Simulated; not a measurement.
# C₂H₈Al₂Br₂: one molecule under many settings, part 2 of 2

Gaussian basis; the settings change from run to run.

### Step 8. RPBE/def2-mTZVP

This run has a point charge of 2.00 e beside it, the search for lower states set to full.

File in.yaml:

```yaml
crystal:
  periodic: [false, false, false]
  atoms:
    - {symbol: C, position_ang: [1.576712, 0.349628, 1.894259]}
    - {symbol: Al, position_ang: [-0.319658, 0.746341, 1.775933]}
    - {symbol: Br, position_ang: [-0.720860, 2.011729, -0.309662]}
    - {symbol: Al, position_ang: [-1.476893, -0.137128, -1.270089]}
    - {symbol: C, position_ang: [-0.028026, -0.875002, -2.330242]}
    - {symbol: Br, position_ang: [-1.483638, -1.264127, 0.930358]}
    - {symbol: H, position_ang: [1.778927, -0.354393, 2.707246]}
    - {symbol: H, position_ang: [2.154105, 1.257433, 2.094197]}
    - {symbol: H, position_ang: [1.957394, -0.090799, 0.969219]}
    - {symbol: H, position_ang: [-1.245909, 1.380888, 2.882723]}
    - {symbol: H, position_ang: [-2.983936, 0.053856, -1.691892]}
    - {symbol: H, position_ang: [0.129363, -0.287076, -3.239634]}
    - {symbol: H, position_ang: [-0.251236, -1.901484, -2.636854]}
    - {symbol: H, position_ang: [0.913614, -0.889856, -1.775563]}
basis:
  gaussian: {orbitals: def2-mTZVP, point_charges: [{charge: 2.00, position_ang: [6.867, -0.720, 0.379]}]}
hamiltonian: {xc: {name: RPBE}}
scf: {lower_state_search: full}
```

Command:

```console
> dft run in.yaml --threads 4 --pin off --events-out ev --progress --plain --max-ram 11315MiB
```

What it wrote:

```text
Functional definition: RPBE
  name "RPBE"
  cite "Hammer, Hansen & Nørskov, Phys. Rev. B 59, 7413 (1999) doi:10.1103/PhysRevB.59.7413"
  cite "Perdew, Burke & Ernzerhof, Phys. Rev. Lett. 77, 3865 (1996) doi:10.1103/PhysRevLett.77.3865"
  parameter kappa = 0.804
  parameter beta = 0.06672455060314922
  exchange = rpbe_x(kappa = kappa, mu = beta*pi^2/3)
  correlation = pbe_c(beta = beta)
1914 factors; their error is unknown
mean field evaluation 1: about -155467.8254 eV, gradient 9.0e1 eV
mean field evaluation 2: about -155433.3191 eV, gradient 1.3e2 eV
mean field evaluation 4: about -155486.6183 eV, gradient 8.5e0 eV
mean field evaluation 8: about -155486.7861 eV, gradient 4.7e-1 eV
mean field evaluation 16: about -155486.6726 eV, gradient 5.6e-4 eV
mean field -155486.67259327 eV, -5714.0298251506 hartree, gradient 2.9e-5 eV, S^2 0.000000; 0 other end points of the search recorded, 0 dependent functions left out
reference -155486.67265042 eV, -5714.0298272510 hartree; 58, 58 occupied and 120, 120 virtual orbitals, 1914 factors
Total energy: -155486.67265042 eV, -5714.0298272510 hartree
```

Run time: 2.9 s. Hardware: 4 threads of Arm Neoverse V1, shared host; peak memory 0.31 GiB.

### Step 9. r2SCAN0/cc-pVDZ

Options: multiplicity 3, restricted open-shell orbitals.

in.yaml: that of step 8 with these lines changed.

```diff
@@ -18,4 +18,5 @@
 basis:
-  gaussian: {orbitals: def2-mTZVP, point_charges: [{charge: 2.00, position_ang: [6.867, -0.720, 0.379]}]}
-hamiltonian: {xc: {name: RPBE}}
-scf: {lower_state_search: full}
+  gaussian: {orbitals: cc-pVDZ}
+magnetization: {spin_polarized: false, initial_magnetization: 2}
+hamiltonian: {xc: {name: r2SCAN0}}
+output: {forces: true}
```

The command is unchanged.

What it wrote (excerpt; [...] marks lines left out):

```text
Functional definition: r2SCAN0
  name "r2SCAN0"
  cite "Bursch, Neugebauer, Ehlert & Grimme, J. Chem. Phys. 156, 134105 (2022) doi:10.1063/5.0086040"
  cite "Furness, Kaplan, Ning, Perdew & Sun, J. Phys. Chem. Lett. 11, 8208 (2020) doi:10.1021/acs.jpclett.0c02405"
  cite "Furness, Kaplan, Ning, Perdew & Sun, J. Phys. Chem. Lett. 11, 9248 (2020) doi:10.1021/acs.jpclett.0c03077"
  parent r2scan
[...]
1600 factors; integrals over basis functions are off by at most 9.9e-4 eV
[...]
mean field -155483.91802057 eV, -5713.9285964712 hartree, gradient 7.1e-7 eV, S^2 2.000000; 9 other end points of the search recorded, 0 dependent functions left out
[...]
reference -155483.91803700 eV, -5713.9285970747 hartree; 59, 57 occupied and 99, 101 virtual orbitals, 1600 factors
Total energy: -155483.91803700 eV, -5713.9285970747 hartree
[...]
Atom 4 at    -0.028026    -0.875002    -2.330242 Å, force     1.363625    -0.858319    -1.443573 eV/Å
Atom 5 at    -1.483638    -1.264127     0.930358 Å, force     0.202684     0.188587     0.135128 eV/Å
Atom 6 at     1.778927    -0.354393     2.707246 Å, force    -0.130621    -0.111783     0.096085 eV/Å
Atom 7 at     2.154105     1.257433     2.094197 Å, force    -0.060419     0.186309    -0.017208 eV/Å
Atom 8 at     1.957394    -0.090799     0.969219 Å, force    -0.057893    -0.055044    -0.180033 eV/Å
Atom 9 at    -1.245909     1.380888     2.882723 Å, force    -0.098650     0.078813     0.146581 eV/Å
Atom 10 at    -2.983936     0.053856    -1.691892 Å, force    -0.434170     0.000613    -0.266882 eV/Å
Atom 11 at     0.129363    -0.287076    -3.239634 Å, force    -0.158315     0.265173     0.039373 eV/Å
Atom 12 at    -0.251236    -1.901484    -2.636854 Å, force    -0.244298    -0.089786     0.174272 eV/Å
Atom 13 at     0.913614    -0.889856    -1.775563 Å, force    -0.063060     0.162889     0.399469 eV/Å
Dipole moment:     0.512860    -0.190178    -0.188788 e Å
```

Wall time 3 min (4 threads of Arm Neoverse V1, shared host); peak memory 1.1 GiB.

Largest force 2.163 eV/Å, dipole 2.78 D.

### Step 10. The runs in one table

```
               level  charge  multiplicity               geometry  functions  energy (eV)     time
   PBEsol/def2-TZVPD       0             1                 shaken        346  -155324.712     45 s
    SVWN5/cc-pVTZ-DK       0             1                 shaken        326  -156988.019      5 s
  r2SCAN0/def2-mTZVP       1             2                relaxed        178  -155482.668  2.1 min
  HSE06/x2c-TZVPPall       0             1                relaxed        354  -157244.490     71 s
       r2SCAN/6-31G*       0             1                relaxed        154  -155474.674     12 s
CAM-B3LYP/def2-TZVPD       0             3                 shaken        346  -155491.984  6.4 min
     RPBE/def2-mTZVP       0             1  relaxed, point charge        178  -155486.673    2.9 s
     r2SCAN0/cc-pVDZ       0             3                relaxed        158  -155483.918    3 min
```

### Step 11. Results

The summary covers parts 1 to 2.

```
                                         quantity                          value
                                             runs                              8
                                         quickest         RPBE/def2-mTZVP, 2.9 s
                                          slowest  CAM-B3LYP/def2-TZVPD, 6.4 min
spread of total energies, same state and geometry                      1769.8 eV
                  dipole, same state and geometry                 1.16 to 1.41 D
```

**Reading.** Run time spans a factor of 134, from RPBE/def2-mTZVP to CAM-B3LYP/def2-TZVPD. The jobs differ in tasks and options as well as level. Some of these runs are scalar-relativistic and others not, which shifts the totals of all-electron atoms past neon by several eV an atom and more; core potentials, where a basis has them, take the core out of the total altogether. At the PBE0-D4/def2-TZVP geometry and in the same state, the sound runs without point charges leave forces up to 0.15 eV/Å (r2SCAN/6-31G*), against 4.8 eV/Å where the atoms were moved.
